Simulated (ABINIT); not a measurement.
# WC (Fm-3m) in ABINIT: single point with LDA

Aim: the single point of WC with LDA.

Program: ABINIT 10.8.3 (patched build). These are calculated values, not measurements. Logs are shortened: lines on timing, memory, paths and dates and some standing lists are left out, and cuts for length are marked. The log counts tension as positive stress, the text compression.

## (1) The crystal as given

The structure is cubic, space group Fm-3m (No. 225). Conventional cell: a = 4.385 Å, b = 4.385 Å, c = 4.385 Å, α = 90.00°, β = 90.00°, γ = 90.00°. W (site symmetry m-3m) is surrounded by 6 C at 2.19 Å. C (site symmetry m-3m) has 6 W at 2.19 Å as nearest neighbours.

Measurements of this composition are mostly on another form, of space group No. 187.

## (2) Single point, LDA

The input, run.abi:

```
# Pseudopotentials
pp_dirpath "./"
pseudos "W.upf, C.upf"

# Structure
acell 3.1009234508 3.1009234508 3.1009234508 Angstrom
rprim
     0.0000000000     0.7071067812     0.7071067812
     0.7071067812     0.0000000000     0.7071067812
     0.7071067812     0.7071067812     0.0000000000
ntypat 2
znucl 74 6
natom 2
typat 1 2
xcart
     0.0000000000     0.0000000000     0.0000000000
     4.1435722378     4.1435722378     4.1435722378

# Plane-wave basis
ecut 31.0

# k points
kptopt 1
ngkpt 8 8 8
nshiftk 1
shiftk 0.0 0.0 0.0

# Exchange and correlation
ixc 7

# Bands and occupations
nband 13
occopt 3
tsmear 0.05 eV

# SCF cycle
nstep 100
tolvrs 1.0e-10

# Output
iomode 3
prtwf 0
prtden 0
prteig 0
prtebands 0
enunit 1
```

Potentials or basis: PseudoDojo NC SR LDA v0.4.1 standard.

Launch:

```bash
> abinit run.abi > log 2>&1
```

run.abo:

```text
.Version 10.8.3 of ABINIT
 Symmetries : space group Fm -3 m (#225); Bravais cF (face-center cubic)
================================================================================
 Values of the parameters that define the memory need of the present run
     intxc =       0    ionmov =       0      iscf =       7    lmnmax =       8
     lnmax =       8     mgfft =      30  mpssoang =       4    mqgrid =    3001
     natom =       2  nloc_mem =       1    nspden =       1   nspinor =       1
    nsppol =       1      nsym =      48    n1xccc =    2501    ntypat =       2
    occopt =       3   xclevel =       1
       mpw =        1197          nfft =       27000          nkpt =          29
================================================================================
================================================================================

--------------------------------------------------------------------------------
------------- Echo of variables that govern the present computation ------------
--------------------------------------------------------------------------------
 -outvars: echo values of preprocessed input variables --------
            acell      5.8598960594E+00  5.8598960594E+00  5.8598960594E+00 Bohr
              amu      1.83850000E+02  1.20110000E+01
             ecut      3.10000000E+01 Hartree
           enunit           1
              ixc           7
         kptrlatt        8    0    0      0    8    0      0    0    8
          kptrlen      4.68791685E+01
            natom           2
            nband          13
            ngfft          30      30      30
             nkpt          29
            nstep         100
             nsym          48
           ntypat           2
           occopt           3
           prtden           0
        prtebands           0
           prteig           0
            prtwf           0
            rprim      0.0000000000E+00  7.0710678120E-01  7.0710678120E-01
                       7.0710678120E-01  0.0000000000E+00  7.0710678120E-01
                       7.0710678120E-01  7.0710678120E-01  0.0000000000E+00
          spgroup         225
           tolvrs      1.00000000E-10
           tsmear      1.83746611E-03 Hartree
            typat      1  2
           xangst      0.0000000000E+00  0.0000000000E+00  0.0000000000E+00
                       2.1926840000E+00  2.1926840000E+00  2.1926840000E+00
            xcart      0.0000000000E+00  0.0000000000E+00  0.0000000000E+00
                       4.1435722407E+00  4.1435722407E+00  4.1435722407E+00
             xred      0.0000000000E+00  0.0000000000E+00  0.0000000000E+00
                       5.0000000000E-01  5.0000000000E-01  5.0000000000E-01
            znucl       74.00000    6.00000

================================================================================

 chkinp: Checking input parameters for consistency.

================================================================================
== DATASET  1 ==================================================================

--- !DatasetInfo
iteration_state: {dtset: 1, }
dimensions: {natom: 2, nkpt: 29, mband: 13, nsppol: 1, nspinor: 1, nspden: 1, mpw: 1197, }
cutoff_energies: {ecut:  31.0, pawecutdg:  -1.0, }
electrons: {nelect:   1.80000000E+01, charge:   0.00000000E+00, occopt:   3.00000000E+00, tsmear:   1.83746611E-03, }
meta: {optdriver: 0, ionmov: 0, optcell: 0, iscf: 7, paral_kgb: 0, }
...

 Exchange-correlation functional for the present dataset will be:
  LDA: Perdew-Wang 92 LSD fit to Ceperley-Alder data - ixc=7
  J.P.Perdew and Y.Wang, PRB 45, 13244 (1992)

 Real(R)+Recip(G) space primitive vectors, cartesian coordinates (Bohr,Bohr^-1):
 R(1)=  0.0000000  4.1435722  4.1435722  G(1)= -0.1206688  0.1206688  0.1206688
 R(2)=  4.1435722  0.0000000  4.1435722  G(2)=  0.1206688 -0.1206688  0.1206688
 R(3)=  4.1435722  4.1435722  0.0000000  G(3)=  0.1206688  0.1206688 -0.1206688
 Unit cell volume ucvol=  1.4228357E+02 bohr^3
 Angles (23,13,12)=  6.00000000E+01  6.00000000E+01  6.00000000E+01 degrees

 getcut: wavevector=  0.0000  0.0000  0.0000  ngfft=  30  30  30
         ecut(hartree)=     31.000   => boxcut(ratio)=   2.04488

--- Pseudopotential description ------------------------------------------------
- pspini: atom type   1  psp file is ./W.upf
12 -1012 3 -1 1380                            pspcod,pspxc,lmax,lloc,mmax
     nproj     2     2     2     2

- pspini: atom type   2  psp file is ./C.upf
12 -1012 1 -1 1234                            pspcod,pspxc,lmax,lloc,mmax
     nproj     2     2     0     0

   2.81287878E+02                                ecore*ucvol(ha*bohr**3)
--------------------------------------------------------------------------------

================================================================================

--- !BeginCycle
iteration_state: {dtset: 1, }
solver: {iscf: 7, nstep: 100, nline: 4, wfoptalg: 0, }
tolerances: {tolvrs: 1.00E-10, }
...

     iter   Etot(hartree)      deltaE(h)  residm     vres2
 ETOT  1  -81.751471906943    -8.175E+01 2.054E-01 5.485E+02
 ETOT  2  -81.602173802993     1.493E-01 3.232E-02 1.088E+03
 ETOT  3  -81.939269080513    -3.371E-01 8.332E-03 8.937E-01
 ETOT  4  -81.939559638703    -2.906E-04 3.650E-03 2.532E-01
 ETOT  5  -81.939554817051     4.822E-06 5.972E-03 2.012E-01
 ETOT  6  -81.939617399388    -6.258E-05 9.383E-03 1.298E-02
 ETOT  7  -81.939621580599    -4.181E-06 1.697E-03 3.140E-04
 ETOT  8  -81.939621684864    -1.043E-07 1.627E-04 2.457E-08
 ETOT  9  -81.939621684874    -1.059E-11 1.424E-04 9.526E-09
 ETOT 10  -81.939621684875    -3.411E-13 2.828E-05 8.311E-12

 At SCF step   10       vres2   =  8.31E-12 < tolvrs=  1.00E-10 =>converged.

 Cartesian components of stress tensor (hartree/bohr^3)
  sigma(1 1)=  6.02647825E-04  sigma(3 2)=  0.00000000E+00
  sigma(2 2)=  6.02647825E-04  sigma(3 1)=  0.00000000E+00
  sigma(3 3)=  6.02647825E-04  sigma(2 1)=  0.00000000E+00

--- !ResultsGS
iteration_state: {dtset: 1, }
comment   : Summary of ground state results
lattice_vectors:
- [  0.0000000,   4.1435722,   4.1435722, ]
- [  4.1435722,   0.0000000,   4.1435722, ]
- [  4.1435722,   4.1435722,   0.0000000, ]
lattice_lengths: [   5.85990,    5.85990,    5.85990, ]
lattice_angles: [ 60.000,  60.000,  60.000, ] # degrees, (23, 13, 12)
lattice_volume:   1.4228357E+02
convergence: {deltae: -3.411E-13, res2:  8.311E-12, residm:  2.828E-05, diffor: null, }
etotal    :  -8.19396217E+01
entropy   :   0.00000000E+00
fermie    :   6.79997403E-01
cartesian_stress_tensor: # hartree/bohr^3
- [  6.02647825E-04,   0.00000000E+00,   0.00000000E+00, ]
- [  0.00000000E+00,   6.02647825E-04,   0.00000000E+00, ]
- [  0.00000000E+00,   0.00000000E+00,   6.02647825E-04, ]
pressure_GPa:  -1.7731E+01
xred      :
- [  0.0000E+00,   0.0000E+00,   0.0000E+00,  W]
- [  5.0000E-01,   5.0000E-01,   5.0000E-01,  C]
cartesian_forces: # hartree/bohr
- [ -0.00000000E+00,  -0.00000000E+00,  -0.00000000E+00, ]
- [ -0.00000000E+00,  -0.00000000E+00,  -0.00000000E+00, ]
force_length_stats: {min:   0.00000000E+00, max:   0.00000000E+00, mean:   0.00000000E+00, }
...

 Integrated electronic density in atomic spheres:
 ------------------------------------------------
 Atom  Sphere_radius  Integrated_density
    1        2.00000         10.18632797
    2        2.00000          4.09774097
================================================================================

 ----iterations are completed or convergence reached----

 Mean square residual over all n,k,spin=   14.158E-08; max=  28.284E-06
 reduced coordinates (array xred) for    2 atoms
       0.000000000000      0.000000000000      0.000000000000
       0.500000000000      0.500000000000      0.500000000000
 rms dE/dt=  0.0000E+00; max dE/dt=  0.0000E+00; dE/dt below (all hartree)
    1       0.000000000000      0.000000000000      0.000000000000
    2       0.000000000000      0.000000000000      0.000000000000

 cartesian coordinates (angstrom) at end:
    1      0.00000000000000     0.00000000000000     0.00000000000000
    2      2.19268400004278     2.19268400004278     2.19268400004278

 cartesian forces (hartree/bohr) at end:
    1     -0.00000000000000    -0.00000000000000    -0.00000000000000
    2     -0.00000000000000    -0.00000000000000    -0.00000000000000
 frms,max,avg= 0.0000000E+00 0.0000000E+00   0.000E+00  0.000E+00  0.000E+00 h/b

 cartesian forces (eV/Angstrom) at end:
    1     -0.00000000000000    -0.00000000000000    -0.00000000000000
    2     -0.00000000000000    -0.00000000000000    -0.00000000000000
 frms,max,avg= 0.0000000E+00 0.0000000E+00   0.000E+00  0.000E+00  0.000E+00 e/A
 length scales=  5.859896059417  5.859896059417  5.859896059417 bohr
              =  3.100923450800  3.100923450800  3.100923450800 angstroms
 Fermi (or HOMO) energy (eV) =  18.50367   Average Vxc (eV)= -14.33752
 Eigenvalues (   eV  ) for nkpt=  29  k points:
 kpt#   1, nband= 13, wtk=  0.00195, kpt=  0.0000  0.0000  0.0000 (reduced coord)
 -57.01377  -20.99410  -20.99410  -20.99410    2.72051   15.63052   15.63052   15.63052
  17.35849   17.35849   17.35849   17.41395   17.41395
 prteigrs : prtvol=0 or 1, do not print more k-points.

--- !EnergyTerms
iteration_state     : {dtset: 1, }
comment             : Components of total free energy in Hartree
kinetic             :  2.44460910968495E+01
hartree             :  8.60695821451698E+00
xc                  : -1.86170400500765E+01
Ewald energy        : -6.60083123481053E+01
psp_core            :  1.97695269257970E+00
local_psp           : -4.47969937121109E+01
non_local_psp       :  1.24532263199676E+01
internal            : -8.19391177863790E+01
'-kT*entropy'       : -5.03898495709857E-04
total_energy        : -8.19396216848747E+01
total_energy_eV     : -2.22969069451669E+03
band_energy         : -4.48797138037030E+00
...

 Cartesian components of stress tensor (hartree/bohr^3)
  sigma(1 1)=  6.02647825E-04  sigma(3 2)=  0.00000000E+00
  sigma(2 2)=  6.02647825E-04  sigma(3 1)=  0.00000000E+00
  sigma(3 3)=  6.02647825E-04  sigma(2 1)=  0.00000000E+00

-Cartesian components of stress tensor (GPa)         [Pressure= -1.7731E+01 GPa]
- sigma(1 1)=  1.77305111E+01  sigma(3 2)=  0.00000000E+00
- sigma(2 2)=  1.77305111E+01  sigma(3 1)=  0.00000000E+00
- sigma(3 3)=  1.77305111E+01  sigma(2 1)=  0.00000000E+00

== END DATASET(S) ==============================================================
================================================================================

 -outvars: echo values of variables after computation  --------
            acell      5.8598960594E+00  5.8598960594E+00  5.8598960594E+00 Bohr
           etotal     -8.1939621685E+01
            fcart     -0.0000000000E+00 -0.0000000000E+00 -0.0000000000E+00
                      -0.0000000000E+00 -0.0000000000E+00 -0.0000000000E+00
            rprim      0.0000000000E+00  7.0710678120E-01  7.0710678120E-01
                       7.0710678120E-01  0.0000000000E+00  7.0710678120E-01
                       7.0710678120E-01  7.0710678120E-01  0.0000000000E+00
           strten      6.0264782470E-04  6.0264782470E-04  6.0264782470E-04
                       0.0000000000E+00  0.0000000000E+00  0.0000000000E+00
           xangst      0.0000000000E+00  0.0000000000E+00  0.0000000000E+00
                       2.1926840000E+00  2.1926840000E+00  2.1926840000E+00
             xred      0.0000000000E+00  0.0000000000E+00  0.0000000000E+00
                       5.0000000000E-01  5.0000000000E-01  5.0000000000E-01
 Calculation completed.
```

Run time: 11 s. Hardware: 1 thread of Intel Xeon 6975P-C (Granite Rapids), shared host; peak memory 0.06 GiB.

Results:

```yaml
Free_energy: -2229.6907 eV
Band_gap_on_the_k_mesh: none (metal or under the smearing width)
Valence_electrons_inside_the_program's_atomic_spheres: W 10.19; C 4.10
```

Levels at points of the mesh, in eV from the Fermi level:
```csv
k point,band 7,band 8,band 9,band 10,band 11,band 12
"(0.00, 0.00, 0.00)",-2.87,-2.87,-1.15,-1.15,-1.15,-1.09
"(0.50, 0.00, 0.00)",-6.69,-6.69,0.90,0.90,2.17,4.92
"(0.50, 0.50, 0.00)",-5.64,-2.57,-2.57,0.72,2.12,2.12
```

Caveat: the cutoff is too short for stress, so the log's stress isn't used. The run has no spin-orbit coupling, so splittings on W are missing.
